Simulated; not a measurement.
**C₃H₁₁BOSi: a spread of methods and bases**

How do the results and run time of C₃H₁₁BOSi respond when the settings are drawn wide?

Program: an electronic-structure code, Gaussian basis. Level of theory: the settings change from run to run. These are calculated values, not measurements.

## (1) The molecule

An earlier PBE0-D4 in a triple-zeta def2 set relaxation fixed the geometry.

SMILES `BO[Si](C)(C)C`, 17 atoms, charge 0, spin multiplicity 1.

Atoms are counted from 1 here; the program's logs count them from 0.

Bond lengths: B1–O2 1.340 Å, B1–H7 1.201 Å, B1–H8 1.206 Å, O2–Si3 1.673 Å, Si3–C4 1.864 Å, Si3–C5 1.862 Å, Si3–C6 1.862 Å, C4–H9 1.093 Å, C4–H10 1.093 Å, C4–H11 1.094 Å, C5–H12 1.093 Å, C5–H13 1.093 Å, C5–H14 1.093 Å, C6–H15 1.093 Å, C6–H16 1.093 Å, C6–H17 1.093 Å. Angles: O2–B1–H7 118.3°, O2–B1–H8 120.7°, H7–B1–H8 121.0°, B1–O2–Si3 135.1°, O2–Si3–C4 110.4°, O2–Si3–C5 106.3°, O2–Si3–C6 106.3°, C4–Si3–C5 111.1°, C4–Si3–C6 111.1°, C5–Si3–C6 111.3°, Si3–C4–H9 111.6°, Si3–C4–H10 111.6°, Si3–C4–H11 110.0°, H9–C4–H10 107.8°, H9–C4–H11 107.8°, H10–C4–H11 107.8°, Si3–C5–H12 110.9°, Si3–C5–H13 111.1° and more.

Geometry (Å):

```
B    -0.8201   -2.3072   -0.8271
O    -0.3611   -1.4893    0.1294
Si    0.0809    0.1231    0.1973
C    -0.1502    0.9315   -1.4664
C     1.8687    0.1535    0.7161
C    -1.0114    0.9098    1.4834
H    -1.0468   -3.4512   -0.5383
H    -1.0004   -1.9029   -1.9487
H    -1.1916    0.8864   -1.7941
H     0.4633    0.4541   -2.2343
H     0.1390    1.9850   -1.4136
H     2.0065   -0.3663    1.6673
H     2.5024   -0.3336   -0.0294
H     2.2226    1.1808    0.8380
H    -0.9099    0.3999    2.4445
H    -2.0624    0.8648    1.1870
H    -0.7483    1.9611    1.6291
```

## (2) wB97X-V/6-31G*

in.yaml reads:

```yaml
crystal:
  periodic: [false, false, false]
  atoms:
    - {symbol: B, position_ang: [-0.820121, -2.307215, -0.827067]}
    - {symbol: O, position_ang: [-0.361141, -1.489297, 0.129364]}
    - {symbol: Si, position_ang: [0.080870, 0.123066, 0.197309]}
    - {symbol: C, position_ang: [-0.150204, 0.931462, -1.466419]}
    - {symbol: C, position_ang: [1.868654, 0.153459, 0.716073]}
    - {symbol: C, position_ang: [-1.011395, 0.909814, 1.483381]}
    - {symbol: H, position_ang: [-1.046760, -3.451232, -0.538297]}
    - {symbol: H, position_ang: [-1.000379, -1.902887, -1.948664]}
    - {symbol: H, position_ang: [-1.191616, 0.886439, -1.794060]}
    - {symbol: H, position_ang: [0.463271, 0.454146, -2.234317]}
    - {symbol: H, position_ang: [0.139007, 1.985040, -1.413623]}
    - {symbol: H, position_ang: [2.006537, -0.366311, 1.667315]}
    - {symbol: H, position_ang: [2.502357, -0.333588, -0.029434]}
    - {symbol: H, position_ang: [2.222600, 1.180796, 0.837971]}
    - {symbol: H, position_ang: [-0.909915, 0.399937, 2.444500]}
    - {symbol: H, position_ang: [-2.062427, 0.864808, 1.186971]}
    - {symbol: H, position_ang: [-0.748339, 1.961060, 1.629096]}
basis:
  gaussian: {orbitals: "6-31G*"}
hamiltonian: {xc: {name: wB97X-V}}
```

The run is started by

```
$ dft run in.yaml --threads 4 --pin off --events-out ev --progress --plain --max-ram 11315MiB
```

The program printed:

```text
Functional definition: wB97X-V
  name "wB97X-V"
  cite "Mardirossian & Head-Gordon, Phys. Chem. Chem. Phys. 16, 9904 (2014) doi:10.1039/C3CP54374A"
  cite "Becke, J. Chem. Phys. 107, 8554 (1997) doi:10.1063/1.475007"
  cite "Vydrov & Van Voorhis, J. Chem. Phys. 133, 244103 (2010) doi:10.1063/1.3521275"
  parameter omega = 0.3/bohr
  parameter cx = 0.167
  parameter cx1 = 0.603
  parameter cx2 = 1.194
  parameter css0 = 0.556
  parameter css1 = -0.257
  parameter cos0 = 1.219
  parameter cos1 = -1.850
  parameter b = 6.0
  parameter c = 0.01
  exchange = spin_sum(e_x_unif_sr(omega)*poly(b97_u_x, 1 - cx, cx1, cx2)) + cx*exact_x_sr(omega) + exact_x_lr(omega)
  correlation = spin_sum(e_c_pw_same_spin*poly(b97_u_same, css0, css1))
      + integral(e_c_pw_opposite_spin*poly(b97_u_opposite, cos0, cos1)) + vv10(b, c)
1209 factors; integrals over basis functions are off by at most 9.2e-4 eV
355 factors; integrals over basis functions are off by at most 3.8e-6 eV
mean field evaluation 1: about -13884.8811 eV, gradient 5.4e1 eV
mean field evaluation 2: about -13886.4517 eV, gradient 5.0e1 eV
mean field evaluation 4: about -13890.8268 eV, gradient 1.6e0 eV
mean field evaluation 8: about -13891.0795 eV, gradient 1.1e-1 eV
mean field evaluation 16: about -13891.0796 eV, gradient 2.9e-5 eV
mean field -13891.07955066 eV, -510.4877577749 hartree, gradient 2.9e-5 eV, S^2 0.000000; 0 other end points of the search recorded, 0 dependent functions left out
reference -13891.07954898 eV, -510.4877577131 hartree; 28, 28 occupied and 88, 88 virtual orbitals, 1209 factors
Total energy: -13891.07954898 eV, -510.4877577131 hartree
```

Wall time 6.5 s (4 threads of Arm Neoverse V2, shared host); peak memory 0.74 GiB.

## (3) CAM-B3LYP/cc-pVTZ-DK

Options: charge +1, multiplicity 2, restricted open-shell orbitals, atoms shaken by 0.03 Å, D3(BJ) with three-body dispersion.

in.yaml reads:

```yaml
crystal:
  periodic: [false, false, false]
  atoms:
    - {symbol: B, position_ang: [-0.796241, -2.319827, -0.851011]}
    - {symbol: O, position_ang: [-0.369643, -1.503179, 0.109363]}
    - {symbol: Si, position_ang: [0.088384, 0.117041, 0.152479]}
    - {symbol: C, position_ang: [-0.185335, 0.920668, -1.509721]}
    - {symbol: C, position_ang: [1.848788, 0.168382, 0.689841]}
    - {symbol: C, position_ang: [-1.023345, 0.937084, 1.490919]}
    - {symbol: H, position_ang: [-1.066823, -3.397848, -0.579293]}
    - {symbol: H, position_ang: [-0.950728, -1.888544, -1.959427]}
    - {symbol: H, position_ang: [-1.136213, 0.895165, -1.798480]}
    - {symbol: H, position_ang: [0.429426, 0.474074, -2.238937]}
    - {symbol: H, position_ang: [0.138603, 1.970228, -1.381197]}
    - {symbol: H, position_ang: [2.025427, -0.401076, 1.646756]}
    - {symbol: H, position_ang: [2.501470, -0.352923, -0.022485]}
    - {symbol: H, position_ang: [2.198807, 1.169937, 0.835544]}
    - {symbol: H, position_ang: [-0.851172, 0.386497, 2.376989]}
    - {symbol: H, position_ang: [-2.044498, 0.857800, 1.194426]}
    - {symbol: H, position_ang: [-0.731264, 1.924384, 1.619032]}
basis:
  gaussian: {orbitals: cc-pVTZ-DK}
total_charge: 1
magnetization: {spin_polarized: false, initial_magnetization: 1}
hamiltonian: {xc: {name: CAM-B3LYP}, dispersion: d3bjatm}
output: {forces: true}
```

Launched as before.

The program printed, cut to the lines that bear on the results:

```text
Functional definition: CAM-B3LYP
  name "CAM-B3LYP"
  cite "Yanai, Tew & Handy, Chem. Phys. Lett. 393, 51 (2004) doi:10.1016/j.cplett.2004.06.011"
  cite "Iikura, Tsuneda, Yanai & Hirao, J. Chem. Phys. 115, 3540 (2001) doi:10.1063/1.1383587"
  cite "Becke, Phys. Rev. A 38, 3098 (1988) doi:10.1103/PhysRevA.38.3098"
  cite "Lee, Yang & Parr, Phys. Rev. B 37, 785 (1988) doi:10.1103/PhysRevB.37.785"
  cite "Vosko, Wilk & Nusair, Can. J. Phys. 58, 1200 (1980) doi:10.1139/p80-159"
[...]
  # Exact exchange under (alpha + beta erf(omega r))/r, Becke's under what is left of 1/r.
[...]
1820 factors; their error is unknown
489 factors; integrals over basis functions are off by at most 1.3e-5 eV
[...]
mean field -13903.19985298 eV, -510.9331706698 hartree, gradient 2.1e-5 eV, S^2 0.750000; 6 other end points of the search recorded, 0 dependent functions left out
[...]
Atom 7 at    -0.950728    -1.888544    -1.959427 Å, force     0.201953    -0.041730    -0.198753 eV/Å
Atom 8 at    -1.136213     0.895165    -1.798480 Å, force    -3.994573    -0.088662    -1.111103 eV/Å
Atom 9 at     0.429426     0.474074    -2.238937 Å, force     0.964785    -0.959287    -0.676513 eV/Å
Atom 10 at     0.138603     1.970228    -1.381197 Å, force    -0.160249    -0.438703     0.145934 eV/Å
Atom 11 at     2.025427    -0.401076     1.646756 Å, force    -0.386399     0.670314    -0.787344 eV/Å
Atom 12 at     2.501470    -0.352923    -0.022485 Å, force    -0.156235     0.276674    -0.105071 eV/Å
Atom 13 at     2.198807     1.169937     0.835544 Å, force     0.227002     0.580471     0.025780 eV/Å
Atom 14 at    -0.851172     0.386497     2.376989 Å, force     0.315355    -0.743946     0.902445 eV/Å
Atom 15 at    -2.044498     0.857800     1.194426 Å, force    -0.726177     0.001745    -0.275153 eV/Å
Atom 16 at    -0.731264     1.924384     1.619032 Å, force     0.593407     1.864157     0.061007 eV/Å
Dipole moment:    -0.164209     0.118155    -0.219778 e Å
```

Run time: 46 s. Hardware: 4 threads of Arm Neoverse V2, shared host; peak memory 2.1 GiB.

Largest force 4.147 eV/Å.

## (4) wB97/6-31++G**

This run has a point charge of 1.00 e beside it.

in.yaml reads:

```yaml
crystal:
  periodic: [false, false, false]
  atoms:
    - {symbol: B, position_ang: [-0.820121, -2.307215, -0.827067]}
    - {symbol: O, position_ang: [-0.361141, -1.489297, 0.129364]}
    - {symbol: Si, position_ang: [0.080870, 0.123066, 0.197309]}
    - {symbol: C, position_ang: [-0.150204, 0.931462, -1.466419]}
    - {symbol: C, position_ang: [1.868654, 0.153459, 0.716073]}
    - {symbol: C, position_ang: [-1.011395, 0.909814, 1.483381]}
    - {symbol: H, position_ang: [-1.046760, -3.451232, -0.538297]}
    - {symbol: H, position_ang: [-1.000379, -1.902887, -1.948664]}
    - {symbol: H, position_ang: [-1.191616, 0.886439, -1.794060]}
    - {symbol: H, position_ang: [0.463271, 0.454146, -2.234317]}
    - {symbol: H, position_ang: [0.139007, 1.985040, -1.413623]}
    - {symbol: H, position_ang: [2.006537, -0.366311, 1.667315]}
    - {symbol: H, position_ang: [2.502357, -0.333588, -0.029434]}
    - {symbol: H, position_ang: [2.222600, 1.180796, 0.837971]}
    - {symbol: H, position_ang: [-0.909915, 0.399937, 2.444500]}
    - {symbol: H, position_ang: [-2.062427, 0.864808, 1.186971]}
    - {symbol: H, position_ang: [-0.748339, 1.961060, 1.629096]}
basis:
  gaussian: {orbitals: "6-31++G**", point_charges: [{charge: 1.00, position_ang: [5.425, -0.905, -0.013]}]}
hamiltonian: {xc: {name: wB97}}
output: {forces: true}
```

Launched as before.

The program printed, cut to the lines that bear on the results:

```text
Functional definition: wB97
  name "wB97"
  cite "Chai & Head-Gordon, J. Chem. Phys. 128, 084106 (2008) doi:10.1063/1.2834918"
  cite "Becke, J. Chem. Phys. 107, 8554 (1997) doi:10.1063/1.475007"
[...]
  # The coefficients of nought are those of the uniform gas.
[...]
      + integral(e_c_pw_opposite_spin*poly(b97_u_opposite, 1, cos1, cos2, cos3, cos4))
1832 factors; their error is unknown
696 factors; integrals over basis functions are off by at most 1.6e-5 eV
[...]
mean field -13893.38269244 eV, -510.5723966741 hartree, gradient 5.4e-5 eV, S^2 0.000000; 0 other end points of the search recorded, 0 dependent functions left out
[...]
reference -13893.38266254 eV, -510.5723955753 hartree; 28, 28 occupied and 156, 156 virtual orbitals, 1832 factors
Total energy: -13893.38266254 eV, -510.5723955753 hartree
[...]
Atom 7 at    -1.000379    -1.902887    -1.948664 Å, force     0.032298     0.084306    -0.081671 eV/Å
Atom 8 at    -1.191616     0.886439    -1.794060 Å, force    -0.099063    -0.019217    -0.016589 eV/Å
Atom 9 at     0.463271     0.454146    -2.234317 Å, force     0.043863    -0.048947    -0.169429 eV/Å
Atom 10 at     0.139007     1.985040    -1.413623 Å, force     0.003210     0.143786    -0.025790 eV/Å
Atom 11 at     2.006537    -0.366311     1.667315 Å, force    -0.053846    -0.071565     0.172116 eV/Å
Atom 12 at     2.502357    -0.333588    -0.029434 Å, force     0.081058    -0.197764    -0.369527 eV/Å
Atom 13 at     2.222600     1.180796     0.837971 Å, force    -0.000052     0.177503     0.028068 eV/Å
Atom 14 at    -0.909915     0.399937     2.444500 Å, force    -0.032609    -0.045534     0.128161 eV/Å
Atom 15 at    -2.062427     0.864808     1.186971 Å, force    -0.077365    -0.028541    -0.057333 eV/Å
Atom 16 at    -0.748339     1.961060     1.629096 Å, force    -0.014262     0.145988     0.042546 eV/Å
Dipole moment:    -0.304451     0.442932     0.012057 e Å
```

Wall time 8 s (4 threads of Arm Neoverse V2, shared host); peak memory 0.74 GiB.

Largest force 0.974 eV/Å, dipole 2.58 D.

## (5) CAM-B3LYP/def2-TZVPD

Options: unrestricted orbitals, D3(BJ) dispersion.

Changes to in.yaml since step 4:

```diff
@@ -21,4 +21,4 @@
 basis:
-  gaussian: {orbitals: "6-31++G**", point_charges: [{charge: 1.00, position_ang: [5.425, -0.905, -0.013]}]}
-hamiltonian: {xc: {name: wB97}}
-output: {forces: true}
+  gaussian: {orbitals: def2-TZVPD}
+magnetization: {spin_polarized: true, initial_magnetization: 0}
+hamiltonian: {xc: {name: CAM-B3LYP}, dispersion: d3bj}
```

Same command.

The program printed, cut to the lines that bear on the results:

```text
Functional definition: CAM-B3LYP
  name "CAM-B3LYP"
  cite "Yanai, Tew & Handy, Chem. Phys. Lett. 393, 51 (2004) doi:10.1016/j.cplett.2004.06.011"
  cite "Iikura, Tsuneda, Yanai & Hirao, J. Chem. Phys. 115, 3540 (2001) doi:10.1063/1.1383587"
  cite "Becke, Phys. Rev. A 38, 3098 (1988) doi:10.1103/PhysRevA.38.3098"
  cite "Lee, Yang & Parr, Phys. Rev. B 37, 785 (1988) doi:10.1103/PhysRevB.37.785"
  cite "Vosko, Wilk & Nusair, Can. J. Phys. 58, 1200 (1980) doi:10.1139/p80-159"
[...]
  # Exact exchange under (alpha + beta erf(omega r))/r, Becke's under what is left of 1/r.
[...]
1716 factors; their error is unknown
821 factors; integrals over basis functions are off by at most 7.0e-6 eV
[...]
mean field -13894.51652234 eV, -510.6140641546 hartree, gradient 3.7e-5 eV, S^2 0.000000; 0 other end points of the search recorded, 0 dependent functions left out
reference -13894.51670639 eV, -510.6140709180 hartree; 28, 28 occupied and 302, 302 virtual orbitals, 1716 factors
Total energy: -13894.82924239 eV, -510.6255564043 hartree
```

Run time: 20 s. Hardware: 4 threads of Arm Neoverse V2, shared host; peak memory 2 GiB.

⟨S²⟩ 0.000.

(Continued in part 2 of 2.)
